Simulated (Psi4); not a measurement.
# HSE06/def2-TZVP (core potential) run of IBr (iodine monobromide)

Aim: the vertical singlet–triplet gap of IBr (iodine monobromide) at HSE06/def2-TZVP (core potential), from 2 runs. 

The results are computed with Psi4 1.11.

12 further runs of the same task are left out: 10 that didn't finish, 2 set aside as unsound or not needed.

**Experimental background.**

From NIST CCCBDB, for the gas: dipole moment 0.74 D.

The results are compared with them further down.

## 1. The molecule

The species is IBr (2 atoms), meant as a singlet with charge 0. SMILES: `BrI`. The coordinates come from a PBE0-D4/def2-TZVP relaxation.

Bond lengths: Br1–I2 2.464 Å.

## 2. The energy at HSE06/def2-TZVP (core potential)

Input file bri.py:

```python
import psi4

psi4.set_memory('2200 MB')
psi4.set_num_threads(1)
psi4.core.set_output_file('output.dat', False)

molecule = psi4.geometry("""
0 1
Br     0.000000     0.000000    -0.002890
I      0.000000     0.000000     2.460860
units angstrom
symmetry c1
no_reorient
no_com
""")

psi4.set_options({
    'basis': 'def2-TZVP',
    'reference': 'rks',
    'puream': True,
    'e_convergence': 1e-09,
    'd_convergence': 1e-08,
    'scf_type': 'pk',
    'dft_radial_points': 99,
    'dft_spherical_points': 590,
})

e, wfn = psi4.energy("hse06", return_wfn=True)
psi4.oeprop(wfn, "LOWDIN_CHARGES", "MAYER_INDICES", "DIPOLE", title="HSE06")
print(f'hse06 energy: {e:.10f} Eh')
```

The run is started by

```console
python bri.py
```

output.dat:

```text
[...]
    !!!  WARNING: ECP capability is in beta. Please check occupations closely.  !!!
[...]
  Running in c1 symmetry.
[...]
  Nuclear repulsion =  187.937111856418085
[...]
  Multiplicity = 1
[...]
  Nalpha       = 30
  Nbeta        = 30
[...]
    Number of basis functions: 98
[...]
   @RKS iter   1: -2871.11949228117510   -3.34076e+00   1.62010e-02 DIIS/ADIIS
[...]
   @RKS iter  24: -2871.56611826749486   -1.67802e-10   1.70475e-09 DIIS
[...]
    Orbital Energies [Eh]
    ---------------------
    Doubly Occupied:
       1A   -483.280923     2A    -62.672581     3A    -56.438682
       4A    -56.434079     5A    -56.434079     6A     -8.795453
       7A     -6.925046     8A     -6.605447     9A     -6.591048
      10A     -6.591048    11A     -4.943720    12A     -4.926030
      13A     -4.926030    14A     -2.688115    15A     -2.684038
      16A     -2.684038    17A     -2.672308    18A     -2.672307
      19A     -1.969507    20A     -1.963918    21A     -1.963918
      22A     -1.948689    23A     -1.948689    24A     -0.818069
      25A     -0.690038    26A     -0.401598    27A     -0.343877
      28A     -0.343877    29A     -0.265952    30A     -0.265952
[...]
  @RKS Final Energy: -2871.56611826749486
   => Energetics <=
    Nuclear Repulsion Energy =            187.9371118564180847
    One-Electron Energy =               -4474.4211527012685110
    Two-Electron Energy =                1501.3980657914210042
    DFT Exchange-Correlation Energy =     -86.4801432140652651
    Empirical Dispersion Energy =           0.0000000000000000
    VV10 Nonlocal Energy =                  0.0000000000000000
    Total Energy =                      -2871.5661182674953125
[...]
 Multipole Moments:
 ------------------------------------------------------------------------------------
     Multipole            Electronic (a.u.)      Nuclear  (a.u.)        Total (a.u.)
 ------------------------------------------------------------------------------------
 L = 1.  Multiply by 2.5417464519 to convert [e a0] to [Debye]
 Dipole X            :         -0.0000000            0.0000000           -0.0000000
 Dipole Y            :          0.0000000            0.0000000            0.0000000
 Dipole Z            :       -115.7898109          116.0676400            0.2778292
 Magnitude           :                                                    0.2778292
[...]
```

On the terminal:

```text
hse06 energy: -2871.5661182675 Eh
```

It took 22 s on 1 thread of AMD EPYC 7B13 (Zen 3), shared host; peak memory 0.72 GiB.

## 3. The triplet

Input file calc.inp:

```
memory 2.2 GB

molecule {
  0 3
  Br
  I 1 R2

  R2 = 2.46375
  symmetry c1
}

set basis def2-TZVP
set reference uks
set puream true
set e_convergence 1e-09
set d_convergence 1e-08
set scf_type pk
set dft_radial_points 99
set dft_spherical_points 590
set maxiter 100

E, wfn = energy("hse06", return_wfn=True)
oeprop(wfn, "MAYER_INDICES", "WIBERG_LOWDIN_INDICES", "QUADRUPOLE")
print_variables()
```

The run is started by

```console
psi4 -i calc.inp -o calc.out -n 1
```

calc.out:

```text
[...]
    !!!  WARNING: ECP capability is in beta. Please check occupations closely.  !!!
[...]
  Running in c1 symmetry.
[...]
  Nuclear repulsion =  187.937111856418056
[...]
  Multiplicity = 3
[...]
  Nalpha       = 31
  Nbeta        = 29
[...]
    Number of basis functions: 98
[...]
   @UKS iter   1: -2870.99533683910158   -3.21661e+00   1.63046e-02 ADIIS/DIIS
[...]
   @UKS iter  14: -2871.49376835849398   -6.39375e-10   2.42356e-09 DIIS
[...]
   @S^2 Observed:                2.005433649E+00
[...]
    Orbital Energies [Eh]
    ---------------------
    Alpha Occupied:
       1A   -483.267342     2A    -62.659478     3A    -56.424215
       4A    -56.423878     5A    -56.420672     6A     -8.784630
       7A     -6.931588     8A     -6.589105     9A     -6.588006
      10A     -6.579102    11A     -4.944001    12A     -4.941301
      13A     -4.930157    14A     -2.674215    15A     -2.673927
      16A     -2.667415    17A     -2.666613    18A     -2.664724
      19A     -1.973409    20A     -1.972700    21A     -1.963585
      22A     -1.961423    23A     -1.959148    24A     -0.827400
      25A     -0.715218    26A     -0.417095    27A     -0.369521
      28A     -0.346453    29A     -0.300676    30A     -0.274090
      31A     -0.194651
[...]
  @UKS Final Energy: -2871.49376835849398
   => Energetics <=
    Nuclear Repulsion Energy =            187.9371118564180563
    One-Electron Energy =               -4474.6424515683538630
    Two-Electron Energy =                1501.7048687673836866
    DFT Exchange-Correlation Energy =     -86.4932974139415052
    Empirical Dispersion Energy =           0.0000000000000000
    VV10 Nonlocal Energy =                  0.0000000000000000
    Total Energy =                      -2871.4937683584939805
[...]
 Multipole Moments:
 ------------------------------------------------------------------------------------
     Multipole            Electronic (a.u.)      Nuclear  (a.u.)        Total (a.u.)
 ------------------------------------------------------------------------------------
 L = 1.  Multiply by 2.5417464519 to convert [e a0] to [Debye]
 Dipole X            :         -0.0000000            0.0000000           -0.0000000
 Dipole Y            :          0.0000000            0.0000000            0.0000000
 Dipole Z            :         56.1859977          -55.8431594            0.3428383
 Magnitude           :                                                    0.3428383
 L = 2.  Multiply by 1.3450342976 to convert [e a0^2] to [Debye ang]
 Quadrupole XX       :        -34.1909419            0.0000000          -34.1909419
 Quadrupole XY       :         -0.0723561            0.0000000           -0.0723561
[...]
```

Run time: 19 s. Hardware: 1 thread of AMD EPYC 7B13 (Zen 3), shared host; peak memory 0.72 GiB.

## 4. Outcome

At HSE06/def2-TZVP (core potential):

| quantity | value |
| --- | --- |
| singlet: total energy | -2871.56612 Eh |
| singlet: dipole moment | 0.71 D |
| singlet: HOMO energy | -7.24 eV |
| singlet: LUMO energy | -3.93 eV |
| singlet: HOMO–LUMO gap | 3.30 eV |
| triplet: total energy | -2871.49377 Eh |
| triplet: dipole moment | 0.87 D |
| triplet: HOMO energy (highest over α and β) | -5.30 eV |
| triplet: ⟨S²⟩ | 2.005 |
| vertical energy of the triplet above the singlet | 1.969 eV |

At this shape the triplet lies 1.97 eV (45 kcal/mol) above the singlet. At HSE06/def2-TZVP: The measured dipole moment is 0.74 D (NIST CCCBDB); the computed value is 0.03 D (5 %) too low.
